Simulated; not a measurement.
# C₂H₅FO₂Si: a spread of methods and bases

Aim: run C₂H₅FO₂Si under a spread of inputs, and see what each costs and gives.

Method: the settings change from run to run; program: unnamed code, Gaussian basis.

### 1 The molecule

An earlier PBE0-D4 in a triple-zeta def2 set relaxation fixed the geometry.

SMILES `CC(=O)O[SiH2]F`, 11 atoms, charge 0, spin multiplicity 1.

Atoms are counted from 1 here; the program's logs count them from 0.

Bond lengths: C1–C2 1.490 Å, C1–H7 1.087 Å, C1–H8 1.092 Å, C1–H9 1.092 Å, C2–O3 1.208 Å, C2–O4 1.338 Å, O4–Si5 1.688 Å, Si5–F6 1.592 Å, Si5–H10 1.472 Å, Si5–H11 1.472 Å. Angles: C2–C1–H7 110.0°, C2–C1–H8 109.5°, C2–C1–H9 109.5°, H7–C1–H8 110.3°, H7–C1–H9 110.3°, H8–C1–H9 107.1°, C1–C2–O3 125.8°, C1–C2–O4 114.0°, O3–C2–O4 120.2°, C2–O4–Si5 112.2°, O4–Si5–F6 102.3°, O4–Si5–H10 111.2°, O4–Si5–H11 111.2°, F6–Si5–H10 107.7°, F6–Si5–H11 107.7°, H10–Si5–H11 115.9°.

### 2 PBE/cc-pVTZ

Set apart from the defaults: charge +1, multiplicity 2.

in.yaml

```yaml
crystal:
  periodic: [false, false, false]
  atoms:
    - {symbol: C, position_ang: [-0.092925, -1.158162, 1.587427]}
    - {symbol: C, position_ang: [0.270975, -0.502196, 0.299470]}
    - {symbol: O, position_ang: [1.178152, -0.828075, -0.428774]}
    - {symbol: O, position_ang: [-0.514038, 0.532345, -0.024334]}
    - {symbol: Si, position_ang: [-0.064719, 1.241136, -1.488505]}
    - {symbol: F, position_ang: [-1.129712, 2.415181, -1.636600]}
    - {symbol: H, position_ang: [0.585525, -1.982738, 1.789421]}
    - {symbol: H, position_ang: [-1.122107, -1.518667, 1.534214]}
    - {symbol: H, position_ang: [-0.050093, -0.424825, 2.395033]}
    - {symbol: H, position_ang: [1.269173, 1.857085, -1.393999]}
    - {symbol: H, position_ang: [-0.264830, 0.311817, -2.612753]}
basis:
  gaussian: {orbitals: cc-pVTZ}
total_charge: 1
magnetization: {spin_polarized: true, initial_magnetization: 1}
hamiltonian: {xc: {name: PBE}}
output: {forces: true}
```

Started as:

```console
dft run in.yaml --threads 4 --pin off --events-out ev --progress --plain --max-ram 10444MiB
```

Standard output (excerpt; [...] marks lines left out):

```text
Functional definition: PBE
  name "PBE"
  cite "Perdew, Burke & Ernzerhof, Phys. Rev. Lett. 77, 3865 (1996) doi:10.1103/PhysRevLett.77.3865"
  parent pbe
[...]
1383 factors; their error is unknown
[...]
mean field -16826.70134551 eV, -618.3698688996 hartree, gradient 7.1e-6 eV, S^2 0.752880; 6 other end points of the search recorded, 0 dependent functions left out
[...]
reference -16826.70138662 eV, -618.3698704105 hartree; 28, 27 occupied and 226, 227 virtual orbitals, 1383 factors
Total energy: -16826.70138662 eV, -618.3698704105 hartree
Atom 0 at    -0.092925    -1.158162     1.587427 Å, force     0.411069    -0.768001    -0.132570 eV/Å
Atom 1 at     0.270975    -0.502196     0.299470 Å, force    -2.208069     0.827865     2.067637 eV/Å
Atom 2 at     1.178152    -0.828075    -0.428774 Å, force     1.632172    -0.575982    -0.864122 eV/Å
Atom 3 at    -0.514038     0.532345    -0.024334 Å, force     0.403405    -0.594885     0.365016 eV/Å
Atom 4 at    -0.064719     1.241136    -1.488505 Å, force    -1.111667     0.832700    -1.635466 eV/Å
Atom 5 at    -1.129712     2.415181    -1.636600 Å, force    -0.042091     0.311258     0.114410 eV/Å
Atom 6 at     0.585525    -1.982738     1.789421 Å, force     0.119633    -0.256782     0.209587 eV/Å
Atom 7 at    -1.122107    -1.518667     1.534214 Å, force    -0.274757    -0.112658    -0.235882 eV/Å
Atom 8 at    -0.050093    -0.424825     2.395033 Å, force     0.203315     0.467331     0.090809 eV/Å
Atom 9 at     1.269173     1.857085    -1.393999 Å, force     0.815586     0.087520     0.190750 eV/Å
Atom 10 at    -0.264830     0.311817    -2.612753 Å, force     0.051402    -0.218366    -0.170170 eV/Å
Dipole moment:     0.274143    -0.517378     0.451464 e Å
```

Wall time 24 s (4 threads of Arm Neoverse N1, shared host); peak memory 0.84 GiB.

Largest force 3.136 eV/Å, ⟨S²⟩ 0.753.

### 3 PBE-QIDH/def2-mTZVP

Set apart from the defaults: charge -1, multiplicity 2, the search for lower states set to off.

Changes to in.yaml since step 2:

```diff
@@ -15,6 +15,7 @@
 basis:
-  gaussian: {orbitals: cc-pVTZ}
-total_charge: 1
+  gaussian: {orbitals: def2-mTZVP}
+total_charge: -1
 magnetization: {spin_polarized: true, initial_magnetization: 1}
-hamiltonian: {xc: {name: PBE}}
+hamiltonian: {xc: {name: PBE-QIDH}}
+scf: {lower_state_search: off}
 output: {forces: true}
```

The command is unchanged.

Standard output (excerpt; [...] marks lines left out):

```text
Functional definition: PBE-QIDH
  name "PBE-QIDH"
  cite "Brémond, Sancho-García, Pérez-Jiménez & Adamo, J. Chem. Phys. 141, 031101 (2014) doi:10.1063/1.4890314"
  cite "Perdew, Burke & Ernzerhof, Phys. Rev. Lett. 77, 3865 (1996) doi:10.1103/PhysRevLett.77.3865"
[...]
1281 factors; integrals over basis functions are off by at most 1.1e-3 eV
[...]
mean field -16820.44073809 eV, -618.1397958207 hartree, gradient 3.9e-6 eV, S^2 0.760070; 0 other end points of the search recorded, 0 dependent functions left out
10 core orbitals not correlated: weight in the atoms' cores, before any rotation towards them, 1.000 or more for the frozen orbitals, at most 0.000 for the correlated occupied ones
reference -16820.44075144 eV, -618.1397963112 hartree; 19, 18 occupied and 113, 114 virtual orbitals, 1281 factors
second order -28.96588731 eV of doubles, -0.00000000 eV of singles
[...]
Atom 2 at     1.178152    -0.828075    -0.428774 Å, force     5.302410    -1.385950    -4.934252 eV/Å
Atom 3 at    -0.514038     0.532345    -0.024334 Å, force    -1.808879     3.402760    -2.049783 eV/Å
Atom 4 at    -0.064719     1.241136    -1.488505 Å, force     0.413317    -2.397041     2.515314 eV/Å
Atom 5 at    -1.129712     2.415181    -1.636600 Å, force    -0.492792     0.795483    -0.387489 eV/Å
Atom 6 at     0.585525    -1.982738     1.789421 Å, force    -0.030490     0.043077    -0.015389 eV/Å
Atom 7 at    -1.122107    -1.518667     1.534214 Å, force    -0.511286    -0.383333     0.499984 eV/Å
Atom 8 at    -0.050093    -0.424825     2.395033 Å, force    -0.137003    -0.004913     0.783937 eV/Å
Atom 9 at     1.269173     1.857085    -1.393999 Å, force    -0.024714     0.292241    -0.373639 eV/Å
Atom 10 at    -0.264830     0.311817    -2.612753 Å, force    -0.003070     0.313319    -0.357219 eV/Å
Dipole moment:    -0.320472     0.581733    -0.332636 e Å
Checks for a lower state left out: starts, cluster_reference, orbital_swaps, neighbouring_geometries, increment
```

Run time: 23 s. Hardware: 4 threads of Arm Neoverse N1, shared host; peak memory 0.86 GiB.

Largest force 7.375 eV/Å, ⟨S²⟩ 0.760.

### 4 wB97X/6-31++G**

Options: charge -1, multiplicity 2, density fitting with def2-universal-jkfit, the search for lower states set to off.

Changes to in.yaml since step 3:

```diff
@@ -15,7 +15,6 @@
 basis:
-  gaussian: {orbitals: def2-mTZVP}
+  gaussian: {orbitals: "6-31++G**", fitting: {mean_field: def2-universal-jkfit}}
 total_charge: -1
 magnetization: {spin_polarized: true, initial_magnetization: 1}
-hamiltonian: {xc: {name: PBE-QIDH}}
+hamiltonian: {xc: {name: wB97X}}
 scf: {lower_state_search: off}
-output: {forces: true}
```

The command is unchanged.

Standard output (excerpt; [...] marks lines left out):

```text
Functional definition: wB97X
  name "wB97X"
  cite "Chai & Head-Gordon, J. Chem. Phys. 128, 084106 (2008) doi:10.1063/1.2834918"
  cite "Becke, J. Chem. Phys. 107, 8554 (1997) doi:10.1063/1.475007"
[...]
  # The coefficients of nought are those of the uniform gas.
[...]
      + exact_x_lr(omega)
[...]
      + integral(e_c_pw_opposite_spin*poly(b97_u_opposite, 1, cos1, cos2, cos3, cos4))
[...]
599 factors; integrals over basis functions are off by at most 3.2e-1 eV
599 factors; integrals over basis functions are off by at most 3.3e-5 eV
[...]
mean field -16844.02503503 eV, -619.0065027470 hartree, gradient 8.0e-6 eV, S^2 0.750572; 0 other end points of the search recorded, 0 dependent functions left out
reference -16844.02502314 eV, -619.0065023102 hartree; 29, 28 occupied and 119, 120 virtual orbitals, 599 factors
Total energy: -16844.02502314 eV, -619.0065023102 hartree
Checks for a lower state left out: stability, starts, cluster_reference, orbital_swaps, neighbouring_geometries, increment
```

Wall time 12 s (4 threads of Arm Neoverse N1, shared host); peak memory 0.36 GiB.

⟨S²⟩ 0.751.

### 5 CAM-B3LYP/6-31++G**

Set apart from the defaults: charge +1, multiplicity 2, restricted open-shell orbitals, density fitting with def2-universal-jkfit, D3(BJ) with three-body dispersion.

Changes to in.yaml since step 4:

```diff
@@ -16,5 +16,4 @@
   gaussian: {orbitals: "6-31++G**", fitting: {mean_field: def2-universal-jkfit}}
-total_charge: -1
-magnetization: {spin_polarized: true, initial_magnetization: 1}
-hamiltonian: {xc: {name: wB97X}}
-scf: {lower_state_search: off}
+total_charge: 1
+magnetization: {spin_polarized: false, initial_magnetization: 1}
+hamiltonian: {xc: {name: CAM-B3LYP}, dispersion: d3bjatm}
```

Same command.

Standard output (excerpt; [...] marks lines left out):

```text
Functional definition: CAM-B3LYP
  name "CAM-B3LYP"
  cite "Yanai, Tew & Handy, Chem. Phys. Lett. 393, 51 (2004) doi:10.1016/j.cplett.2004.06.011"
  cite "Iikura, Tsuneda, Yanai & Hirao, J. Chem. Phys. 115, 3540 (2001) doi:10.1063/1.1383587"
  cite "Becke, Phys. Rev. A 38, 3098 (1988) doi:10.1103/PhysRevA.38.3098"
  cite "Lee, Yang & Parr, Phys. Rev. B 37, 785 (1988) doi:10.1103/PhysRevB.37.785"
  cite "Vosko, Wilk & Nusair, Can. J. Phys. 58, 1200 (1980) doi:10.1139/p80-159"
[...]
  # Exact exchange under (alpha + beta erf(omega r))/r, Becke's under what is left of 1/r.
[...]
599 factors; integrals over basis functions are off by at most 3.2e-1 eV
599 factors; integrals over basis functions are off by at most 5.9e-5 eV
[...]
mean field -16833.16513111 eV, -618.6074086392 hartree, gradient 1.6e-5 eV, S^2 0.750000; 6 other end points of the search recorded, 0 dependent functions left out
reference -16833.16529916 eV, -618.6074148148 hartree; 28, 27 occupied and 120, 121 virtual orbitals, 599 factors
Total energy: -16833.33296024 eV, -618.6135762460 hartree
```

Run time: 19 s. Hardware: 4 threads of Arm Neoverse N1, shared host; peak memory 0.53 GiB.

### 6 B2GP-PLYP/cc-pVTZ

Options: atoms shaken by 0.15 Å, high accuracy.

in.yaml

```yaml
crystal:
  periodic: [false, false, false]
  atoms:
    - {symbol: C, position_ang: [-0.344893, -0.943260, 1.604326]}
    - {symbol: C, position_ang: [0.360803, -0.498770, 0.329696]}
    - {symbol: O, position_ang: [1.167477, -0.546192, -0.251146]}
    - {symbol: O, position_ang: [-0.830833, 0.672367, 0.215522]}
    - {symbol: Si, position_ang: [0.106789, 1.538402, -1.445433]}
    - {symbol: F, position_ang: [-1.109497, 2.452660, -1.770672]}
    - {symbol: H, position_ang: [0.752119, -1.877573, 1.761851]}
    - {symbol: H, position_ang: [-1.176204, -1.688042, 1.277699]}
    - {symbol: H, position_ang: [-0.104727, -0.427538, 2.292028]}
    - {symbol: H, position_ang: [1.339150, 1.877974, -1.430916]}
    - {symbol: H, position_ang: [-0.124442, 0.200148, -2.449357]}
basis:
  gaussian: {orbitals: cc-pVTZ}
hamiltonian: {xc: {name: B2GP-PLYP}}
accuracy: high
```

Same command.

Standard output (excerpt; [...] marks lines left out):

```text
Functional definition: B2GP-PLYP
  name "B2GP-PLYP"
  cite "Karton, Tarnopolsky, Lamère, Schatz & Martin, J. Phys. Chem. A 112, 12868 (2008) doi:10.1021/jp801805p"
  cite "Becke, Phys. Rev. A 38, 3098 (1988) doi:10.1103/PhysRevA.38.3098"
  cite "Lee, Yang & Parr, Phys. Rev. B 37, 785 (1988) doi:10.1103/PhysRevB.37.785"
[...]
4574 factors; integrals over basis functions are off by at most 1.3e-8 eV
[...]
mean field -16816.23293857 eV, -617.9851620404 hartree, gradient 8.5e-8 eV, S^2 0.000000; 0 other end points of the search recorded, 0 dependent functions left out
10 core orbitals not correlated: weight in the atoms' cores, before any rotation towards them, 1.000 or more for the frozen orbitals, at most 0.000 for the correlated occupied ones
reference -16816.23296084 eV, -617.9851628588 hartree; 18, 18 occupied and 226, 226 virtual orbitals, 4574 factors
second order -37.33472114 eV of doubles, -0.00000000 eV of singles
Total energy: -16829.67346045 eV, -618.4790921092 hartree
```

Run time: 39 s. Hardware: 4 threads of Arm Neoverse N1, shared host; peak memory 1.9 GiB.

(Continued in part 2 of 2.)
